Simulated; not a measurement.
# EuAgSb (P6_3/mmc): equation of state, part 2 of 2

Earlier steps stand in the parts before.

**4. Single point, PBEsol, collinear spin, ferromagnetic start, 26.49 Å³/atom (volume scaled by 0.98)**

input.yaml reads:

```yaml
crystal:
  lattice:
    - [4.7230862867, 0.0, 0.0]
    - [-2.3615431434, 4.0903127086, 0.0]
    - [0.0, 0.0, 8.2274077209]
  atoms:
    - { symbol: Eu, position: [0.0, 0.0, 0.5], spin: 7.0 }
    - { symbol: Eu, position: [0.0, 0.0, 0.0], spin: 7.0 }
    - { symbol: Sb, position: [0.6666666667, 0.3333333333, 0.75] }
    - { symbol: Sb, position: [0.3333333333, 0.6666666667, 0.25] }
    - { symbol: Ag, position: [0.6666666667, 0.3333333333, 0.25] }
    - { symbol: Ag, position: [0.3333333333, 0.6666666667, 0.75] }
hamiltonian:
  xc: pbesol
  pseudopotentials: { kind: paw }
magnetization:
  spin_polarized: true
kpoints:
  mp_grid: { grid: [7, 7, 4] }
scf:
  occupations: { method: fermi_dirac, width: 0.05 }
output:
  forces: true
  stress: true
  eigenvalues: true
  write_density: true
  write_potential: true
  elf: true
  volumetric_format: npy
```

Potentials or basis: built-in PAW.

Launch:

```console
> dft run input.yaml --threads 2 --pin off --max-ram 5632MiB --backend cpu --events-out ev --progress --plain --runs-dir out
```

The program printed:

```text
Warning: RAYON_NUM_THREADS=2 ignored (pool sized by the plan → 2); use --threads N
Engine: dft, aarch64-unknown-linux-gnu
Pseudopotentials: kind: paw
Pseudopotential: Eu, paw, valence charge 17, recommended cutoff 420 eV (normal), Eu.paw
Pseudopotential: Sb, paw, valence charge 15, recommended cutoff 420 eV (normal), Sb.paw
Pseudopotential: Ag, paw, valence charge 19, recommended cutoff 420 eV (normal), Ag.paw
Functional definition: PBEsol
  exchange = pbesol_x
  correlation = pbesol_c
Crystal: 6 atoms, lattice volume = 158.944 Å³
Basis set: ecut = 420 eV, 3069 PW (Γ), exchange–correlation on 64×64×120 points (8 copies of the dense FFT grid, shifted against one another)
Bands: 70, of which v1, the nominal top of the filled ones, is band 51 counted from 1 (50 counted from 0)
Symmetry: 24 space group operations
Space group: P63/mmc (ITA 194), of the structure as read, at distance tolerance 5.4e-5 Å
[... 49 lines left out ...]
  E_nonlocal   = 1844.521288
  E_hartree    = 5466.573090
  E_xc         = -996.469022
  E_vxc        = -1069.832671  (∫ρ·V_xc dr)
  E_paw        = -29245.634245  (= ΣΔE_a)
  E_vpaw       = -2263.625393  (= ΣTr[D̂ρ^β])
  E_aug_tail   = 0.000590  (compensation charges beyond the density's cutoff)
  E_ewald      = -11916.560740
  E_core_change = 2.482854  (= ΣΔE_core)
  E_smearing   = -0.027783  (= −TS)
  E_closure    = 0.000000  (closes the sum)
  Σ components = -45194.055449   (vs F -45194.055449, Δ=0.00e0)
--- Forces (eV/Å), atoms counted from 1 ---
  atom   1  Eu    -0.00000000    -0.00000000     0.00000000
  atom   2  Eu    -0.00000000    -0.00000000    -0.00000000
  atom   3  Sb    -0.00000000     0.00000000    -0.00000000
  atom   4  Sb     0.00000000    -0.00000000     0.00000000
  atom   5  Ag    -0.00000000     0.00000000    -0.00000000
  atom   6  Ag     0.00000000    -0.00000000     0.00000000
  max |Σ_I F_I| component: 7.40e-17 eV/Å
--- Stress (GPa, compression-positive) ---
       -1.445380       0.000000       0.000000
        0.000000      -1.445380       0.000000
        0.000000       0.000000      -2.228457
  P = ⅓ Tr σ = -1.7064 GPa (-17.064 kbar)
--- Band table (eV; the first three rows and the last of 48) ---
  k-point 0 ↑: bands = ["-80.0751", "-80.0751", "-43.6013", "-43.6013", "-43.6013", "-43.6013", "-43.5283", "-43.5282", "-28.8590", "-28.8531", "-16.1604", "-16.1604", "-16.1600", "-16.1600", "-16.1050", "-16.1050", "-16.1048", "-16.1048", "-16.0894", "-16.0891", "-7.7866", "-7.6110", "-7.6110", "-7.6038", "-7.5925", "-7.5925", "2.0455", "2.7537", "6.5928", "6.5928", "6.7454", "6.7454", "7.3551", "7.3551", "7.4180", "7.5243", "7.5243", "7.8987", "8.1618", "11.3235", "11.3235", "11.4529", "11.8536", "11.8536", "12.0109", "12.1998", "12.1998", "12.2002", "12.2109", "12.2658", "12.2658", "12.2824", "12.2824", "12.2892", "12.2914", "12.5975", "12.7214", "13.2147", "13.2147", "13.2424", "13.3766", "13.4444", "13.4444", "14.3406", "14.3406", "15.8573", "15.8573", "16.4284", "16.4284", "16.8285"]
  k-point 1 ↑: bands = ["-80.0751", "-80.0751", "-43.6013", "-43.6013", "-43.6013", "-43.6013", "-43.5283", "-43.5282", "-28.8582", "-28.8540", "-16.1603", "-16.1603", "-16.1601", "-16.1601", "-16.1050", "-16.1050", "-16.1048", "-16.1048", "-16.0893", "-16.0891", "-7.7605", "-7.6313", "-7.6083", "-7.6083", "-7.5952", "-7.5952", "2.1390", "2.6376", "6.6151", "6.6151", "6.7230", "6.7230", "7.3780", "7.3780", "7.4196", "7.4973", "7.4973", "7.6048", "8.7848", "10.8681", "11.4208", "11.4208", "11.8065", "11.8065", "12.0349", "12.1883", "12.2068", "12.2078", "12.2078", "12.2637", "12.2637", "12.2895", "12.2911", "12.3021", "12.3021", "12.3506", "12.8099", "12.8448", "12.8448", "13.3442", "13.6301", "13.6301", "14.1404", "14.9275", "14.9275", "15.0022", "15.0022", "16.0880", "16.5378", "17.0039"]
  k-point 2 ↑: bands = ["-80.0751", "-80.0751", "-43.6013", "-43.6013", "-43.6013", "-43.6013", "-43.5283", "-43.5283", "-28.8561", "-28.8561", "-16.1602", "-16.1602", "-16.1602", "-16.1602", "-16.1049", "-16.1049", "-16.1049", "-16.1049", "-16.0892", "-16.0892", "-7.6966", "-7.6966", "-7.6017", "-7.6017", "-7.6017", "-7.6017", "2.3772", "2.3772", "6.6690", "6.6690", "6.6690", "6.6690", "7.4356", "7.4356", "7.4356", "7.4356", "7.4529", "7.4529", "9.7889", "9.7889", "11.6408", "11.6408", "11.6408", "11.6408", "12.1052", "12.1052", "12.2312", "12.2312", "12.2312", "12.2312", "12.2326", "12.2326", "12.2903", "12.2903", "12.4579", "12.4579", "12.4579", "12.4579", "13.1616", "13.1616", "14.1620", "14.1620", "14.1620", "14.1620", "15.1597", "15.1597", "15.9815", "15.9815", "15.9815", "15.9815"]
  k-point 23 ↓: bands = ["-80.0754", "-80.0754", "-43.6025", "-43.6025", "-43.6024", "-43.6024", "-43.5273", "-43.5273", "-25.7940", "-25.7940", "-16.1709", "-16.1709", "-16.1699", "-16.1699", "-16.1161", "-16.1161", "-16.1159", "-16.1159", "-16.0984", "-16.0984", "-5.3978", "-5.3978", "-5.3905", "-5.3905", "-5.3651", "-5.3651", "3.0235", "3.0235", "7.0113", "7.0113", "7.2319", "7.2319", "7.2776", "7.2776", "7.4357", "7.4357", "7.7352", "7.7352", "8.4123", "8.4123", "9.4253", "9.4253", "11.2683", "11.2683", "13.2624", "13.2624", "15.3905", "15.3905", "15.8681", "15.8681", "16.3135", "16.3135", "16.7276", "16.7276", "16.7697", "16.7697", "16.8520", "16.8520", "16.8990", "16.8990", "16.9808", "16.9808", "17.0111", "17.0111", "17.1506", "17.1506", "17.3378", "17.3378", "17.9703", "17.9703"]
```

rho_z.tsv:

```text
# z_ang	rho[e/angstrom^3]	rho_spin[e/angstrom^3]
# format = dft-planar-average/11
# lattice	4.723086287	0.000000000	0.000000000
# lattice	-2.361543143	4.090312709	0.000000000
# lattice	0.000000000	0.000000000	8.227407721
# sites	6
# site	63	0.000000000	0.000000000	4.113703860
# site	63	0.000000000	0.000000000	0.000000000
# site	51	2.361543143	1.363437570	6.170555791
# site	51	-0.000000000	2.726875139	2.056851930
# site	47	2.361543143	1.363437570	2.056851930
# site	47	-0.000000000	2.726875139	6.170555791
0.000000	7.829858e-1	4.738456e-1
0.137123	7.392980e-1	4.230820e-1
0.274247	6.275867e-1	3.023231e-1
0.411370	4.904952e-1	1.758870e-1
0.548494	3.658164e-1	8.750894e-2
0.685617	2.733658e-1	4.129576e-2
[... 52 lines left out ...]
7.953161	6.275867e-1	3.023231e-1
8.090284	7.392980e-1	4.230820e-1
```

Run time: 36 s. Hardware: 2 threads of Arm Neoverse V2, shared host; peak memory 0.74 GiB.

What came out:

```yaml
Free_energy: -45194.0554 eV
Pressure: -1.7 GPa
Band_gap_on_the_k_mesh: none (metal or under the smearing width)
Net_moment: 14.00 μB per cell
Absolute_moment: 14.24 μB per cell
Site_moments: Eu +6.84; Sb -0.04; Ag +0.00 μB
```

Caveat: spin-orbit coupling is left out, which moves the levels of the heavy elements; without U or exact exchange the f levels are misplaced, which can close gaps and shift moments and volumes; the PAW data sets come from PBE, with cores solved anew for the run's functional, which leaves a small shift of forces and pressure.

**5. Single point, PBEsol, collinear spin, ferromagnetic start, 27.03 Å³/atom**

input.yaml, as its differences from that of step 4:

```diff
@@ -2,5 +2,5 @@
   lattice:
-    - [4.7230862867, 0.0, 0.0]
-    - [-2.3615431434, 4.0903127086, 0.0]
-    - [0.0, 0.0, 8.2274077209]
+    - [4.755, 0.0, 0.0]
+    - [-2.3775, 4.117950795, 0.0]
+    - [0.0, 0.0, 8.283]
   atoms:
```

Launch:

```console
> dft run input.yaml --threads 2 --pin off --max-ram 5632MiB --backend cpu --events-out ev --progress --plain --runs-dir out
```

Run time: 37 s. Hardware: 2 threads of Arm Neoverse V2, shared host; peak memory 0.74 GiB.

The run converged. Its results:

- Free energy: -45194.0108 eV
- Pressure: -2.7 GPa
- Band gap on the k mesh: none (metal or under the smearing width)
- Net moment: 14.00 μB per cell
- Absolute moment: 14.24 μB per cell
- Site moments: Eu +6.85; Sb -0.04; Ag +0.00 μB

Caveat: spin-orbit coupling is left out, which moves the levels of the heavy elements; without U or exact exchange the f levels are misplaced, which can close gaps and shift moments and volumes; the PAW data sets come from PBE, with cores solved anew for the run's functional, which leaves a small shift of forces and pressure.

**6. Single point, PBEsol, collinear spin, ferromagnetic start, 27.57 Å³/atom (volume scaled by 1.02)**

input.yaml, as its differences from that of step 5:

```diff
@@ -2,5 +2,5 @@
   lattice:
-    - [4.755, 0.0, 0.0]
-    - [-2.3775, 4.117950795, 0.0]
-    - [0.0, 0.0, 8.283]
+    - [4.786490984, 0.0, 0.0]
+    - [-2.393245492, 4.1452227871, 0.0]
+    - [0.0, 0.0, 8.3378559033]
   atoms:
@@ -25,5 +25 @@
   eigenvalues: true
-  write_density: true
-  write_potential: true
-  elf: true
-  volumetric_format: npy
```

Potentials or basis: built-in PAW.

Launch:

```console
> dft run input.yaml --threads 2 --pin off --max-ram 5632MiB --backend cpu --events-out ev --progress --plain --runs-dir out
```

Run time: 31 s. Hardware: 2 threads of Arm Neoverse V2, shared host; peak memory 0.76 GiB.

Results (log left out):

- Free energy: -45193.9473 eV
- Pressure: -3.6 GPa
- Band gap on the k mesh: none (metal or under the smearing width)
- Net moment: 13.99 μB per cell
- Absolute moment: 14.24 μB per cell
- Site moments: Eu +6.86; Sb -0.04; Ag +0.00 μB

Caveat: spin-orbit coupling is left out, which moves the levels of the heavy elements; without U or exact exchange the f levels are misplaced, which can close gaps and shift moments and volumes; the PAW data sets come from PBE, with cores solved anew for the run's functional, which leaves a small shift of forces and pressure.

**7. Single point, PBEsol, collinear spin, ferromagnetic start, 28.11 Å³/atom (volume scaled by 1.04)**

input.yaml, as its differences from that of step 6:

```diff
@@ -2,5 +2,5 @@
   lattice:
-    - [4.786490984, 0.0, 0.0]
-    - [-2.393245492, 4.1452227871, 0.0]
-    - [0.0, 0.0, 8.3378559033]
+    - [4.8175729652, 0.0, 0.0]
+    - [-2.4087864826, 4.1721405724, 0.0]
+    - [0.0, 0.0, 8.3919993418]
   atoms:
@@ -25 +25,5 @@
   eigenvalues: true
+  write_density: true
+  write_potential: true
+  elf: true
+  volumetric_format: npy
```

Launch:

```console
> dft run input.yaml --threads 2 --pin off --max-ram 5632MiB --backend cpu --events-out ev --progress --plain --runs-dir out
```

It took 38 s on 2 threads of Arm Neoverse V2, shared host; peak memory 0.78 GiB.

It converged, with:

* Free energy: -45193.8674 eV
* Pressure: -4.3 GPa
* Band gap on the k mesh: none (metal or under the smearing width)
* Net moment: 13.99 μB per cell
* Absolute moment: 14.24 μB per cell
* Site moments: Eu +6.87; Sb -0.04; Ag +0.00 μB

Caveat: spin-orbit coupling is left out, which moves the levels of the heavy elements; without U or exact exchange the f levels are misplaced, which can close gaps and shift moments and volumes; the PAW data sets come from PBE, with cores solved anew for the run's functional, which leaves a small shift of forces and pressure.

**8. Single point, PBEsol, collinear spin, ferromagnetic start, 28.65 Å³/atom (volume scaled by 1.06)**

input.yaml, as its differences from that of step 7:

```diff
@@ -2,5 +2,5 @@
   lattice:
-    - [4.8175729652, 0.0, 0.0]
-    - [-2.4087864826, 4.1721405724, 0.0]
-    - [0.0, 0.0, 8.3919993418]
+    - [4.8482589706, 0.0, 0.0]
+    - [-2.4241294853, 4.1987154327, 0.0]
+    - [0.0, 0.0, 8.4454530081]
   atoms:
```

Launch:

```console
> dft run input.yaml --threads 2 --pin off --max-ram 5632MiB --backend cpu --events-out ev --progress --plain --runs-dir out
```

Run time: 38 s. Hardware: 2 threads of Arm Neoverse V2, shared host; peak memory 0.78 GiB.

The run converged. Its results:

```yaml
Free_energy: -45193.7729 eV
Pressure: -5.0 GPa
Band_gap_on_the_k_mesh: none (metal or under the smearing width)
Net_moment: 13.99 μB per cell
Absolute_moment: 14.25 μB per cell
Site_moments: Eu +6.87; Sb -0.04; Ag +0.00 μB
```

Caveat: spin-orbit coupling is left out, which moves the levels of the heavy elements; without U or exact exchange the f levels are misplaced, which can close gaps and shift moments and volumes; the PAW data sets come from PBE, with cores solved anew for the run's functional, which leaves a small shift of forces and pressure.

**9. Equation of state, PBEsol, collinear spin, ferromagnetic start**

Potentials or basis: built-in PAW.

No new run: the results of the series are fitted here.

What came out:

| Property | Result |
| --- | --- |
| Equilibrium volume | 25.69 Å³/atom |
| Bulk modulus at fixed shape and positions | 60 GPa |
| Pressure derivative of the bulk modulus | 5.0 |

Energy against volume, from the lowest point:
```csv
volume (Å³/atom),energy (meV/atom)
25.409,0.10
25.950,0.00
26.491,3.91
27.031,11.36
27.572,21.94
28.113,35.25
28.653,51.00
```

Caveat: the cell was scaled at fixed shape and fractional positions, which overstates the stiffness of a crystal with free parameters, most of all of layers and chains; spin-orbit coupling is left out, which moves the levels of the heavy elements; without U or exact exchange the f levels are misplaced, which can close gaps and shift moments and volumes. The state reached can hang on the start; a lower one may exist.
